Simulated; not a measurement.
# Molecular dynamics of K3ScV2O8

input.yaml

```yaml
accuracy: low
crystal:
  lattice:
    - [5.879076, 0.0, 0.0]
    - [-2.939538, 5.091429, 0.0]
    - [0.0, 0.0, 7.624092]
  atoms:
    - { symbol: K, position: [0.6666667, 0.3333333, 0.31028] }
    - { symbol: K, position: [0.3333333, 0.6666667, 0.68972] }
    - { symbol: K, position: [0.0, 0.0, 0.0] }
    - { symbol: Sc, position: [0.0, 0.0, 0.5] }
    - { symbol: V, position: [0.6666667, 0.3333333, 0.74601], spin: 1.5 }
    - { symbol: V, position: [0.3333333, 0.6666667, 0.25399], spin: 1.5 }
    - { symbol: O, position: [0.6666667, 0.3333333, 0.965] }
    - { symbol: O, position: [0.3333333, 0.6666667, 0.035] }
    - { symbol: O, position: [0.3402, 0.1701, 0.6665] }
    - { symbol: O, position: [0.8299, 0.1701, 0.6665] }
    - { symbol: O, position: [0.8299, 0.6598, 0.6665] }
    - { symbol: O, position: [0.1701, 0.3402, 0.3335] }
    - { symbol: O, position: [0.1701, 0.8299, 0.3335] }
    - { symbol: O, position: [0.6598, 0.8299, 0.3335] }
magnetization:
  spin_polarized: true
basis:
  ecutwfc: 420.0
kpoints:
  mp_grid: { grid: [2, 2, 1] }
hamiltonian:
  xc: pbe
scf:
  occupations: { method: fermi_dirac, width: 0.05 }
  lower_state_search: "off"
md:
  timestep: 1
  n_steps: 150
  ensemble: nvt_langevin
  temperature: 900.0
  initial_velocities: maxwell_boltzmann
  seed: 496876
  friction: 0.01
```

Run as:

```bash
$ dft run input.yaml --threads 1 --pin off --max-ram 3072MiB --backend cpu --events-out ev --progress --plain --runs-dir out
```

It starts from an unrelaxed structure (largest force component 0.67 eV/Å).

Output, in part (warnings, step lines):

```
WARN: the starting moments were not kept: the SCF closed with an absolute magnetisation of 4.5e-6 μB, where they sum to 3 μB in size (2 sites). That is at most 0.1 of that sum. Measured as dr2_m measures the in/out step, that magnetisation stands 1.8e-12 eV from none, at or under the dr2_threshold …
md step     0: t =     0.00 fs  T =   835.7 K  F+E_penalty+E_count = -17129.56046549 eV  E_kin = 1.512342 eV  (19 SCF iters)
md step     1: t =     1.00 fs  T =   747.0 K  F+E_penalty+E_count = -17129.55796779 eV  E_kin = 1.351728 eV  (10 SCF iters)
md step     2: t =     2.00 fs  T =   805.4 K  F+E_penalty+E_count = -17129.53840174 eV  E_kin = 1.457439 eV  (10 SCF iters)
md step     3: t =     3.00 fs  T =   806.1 K  F+E_penalty+E_count = -17129.50565881 eV  E_kin = 1.458735 eV  (10 SCF iters)
md step     4: t =     4.00 fs  T =   781.9 K  F+E_penalty+E_count = -17129.46243022 eV  E_kin = 1.414965 eV  (10 SCF iters)
md step     5: t =     5.00 fs  T =   738.3 K  F+E_penalty+E_count = -17129.40872600 eV  E_kin = 1.336019 eV  (10 SCF iters)
md step     6: t =     6.00 fs  T =   709.7 K  F+E_penalty+E_count = -17129.34841455 eV  E_kin = 1.284252 eV  (10 SCF iters)
md step     7: t =     7.00 fs  T =   665.6 K  F+E_penalty+E_count = -17129.28627758 eV  E_kin = 1.204491 eV  (10 SCF iters)
[... lines left out ...]
md step   150: t =   150.00 fs  T =   829.1 K  F+E_penalty+E_count = -17128.30093234 eV  E_kin = 1.500372 eV  (10 SCF iters)
```

The steps, from the saved trajectory:

```
time (fs)  T (K)  potential energy less start (eV)
      0.0    836                             0.000
      5.0    738                             0.152
     10.0    590                             0.438
     15.0    477                             0.646
     20.0    484                             0.699
     25.0    539                             0.721
     30.0    461                             0.791
     35.0    340                             0.804
     40.0    455                             0.679
     45.0    541                             0.585
     50.0    587                             0.587
     55.0    552                             0.620
     60.0    603                             0.689
     65.0    514                             0.826
     70.0    602                             0.897
     75.0    662                             0.873
     80.0    665                             0.918
     85.0    598                             0.971
     90.0    551                             0.901
     95.0    620                             0.856
    100.0    608                             0.893
    105.0    668                             0.855
    110.0    599                             0.942
    115.0    384                             1.097
    120.0    380                             1.132
    125.0    416                             1.030
    130.0    637                             0.867
    135.0    759                             0.875
    140.0    800                             1.065
    145.0    817                             1.231
    150.0    829                             1.260
```

All steps were run. The mean temperature of the second half is 32 % below the set value. A run of 0.15 ps of so small a system gives no equilibrium averages. No Hubbard correction was used and the magnetic state wasn't searched. Limits of this set-up: coarse k mesh, low accuracy level.

Mean squared displacements from the first frame to the last, about the centre of mass: K 0.15 Å², Sc 0.01 Å², V 0.02 Å², O 0.11 Å².

Last frame:

```xyz
14
Lattice="5.8791 0.0000 0.0000 -2.9395 5.0914 0.0000 0.0000 0.0000 7.6241" Properties=species:S:1:pos:R:3
K 2.652 1.653 1.872
K 0.100 3.326 5.273
K 0.047 -0.430 0.044
Sc 0.092 -0.099 3.677
V 2.973 1.813 5.437
V 0.101 3.285 1.804
O 3.129 1.854 7.127
O 0.333 3.490 0.125
O 1.497 1.106 4.816
O 4.265 1.111 4.541
O 2.970 3.621 5.045
O 0.076 1.615 2.381
O -1.104 4.245 2.737
O 1.566 4.066 2.233
```

Run time: 17 min on 1 thread of Intel(R) Xeon(R) Platinum 8375C CPU @ 2.90GHz (Ice Lake), on a shared host, peak memory 0.67 GiB.
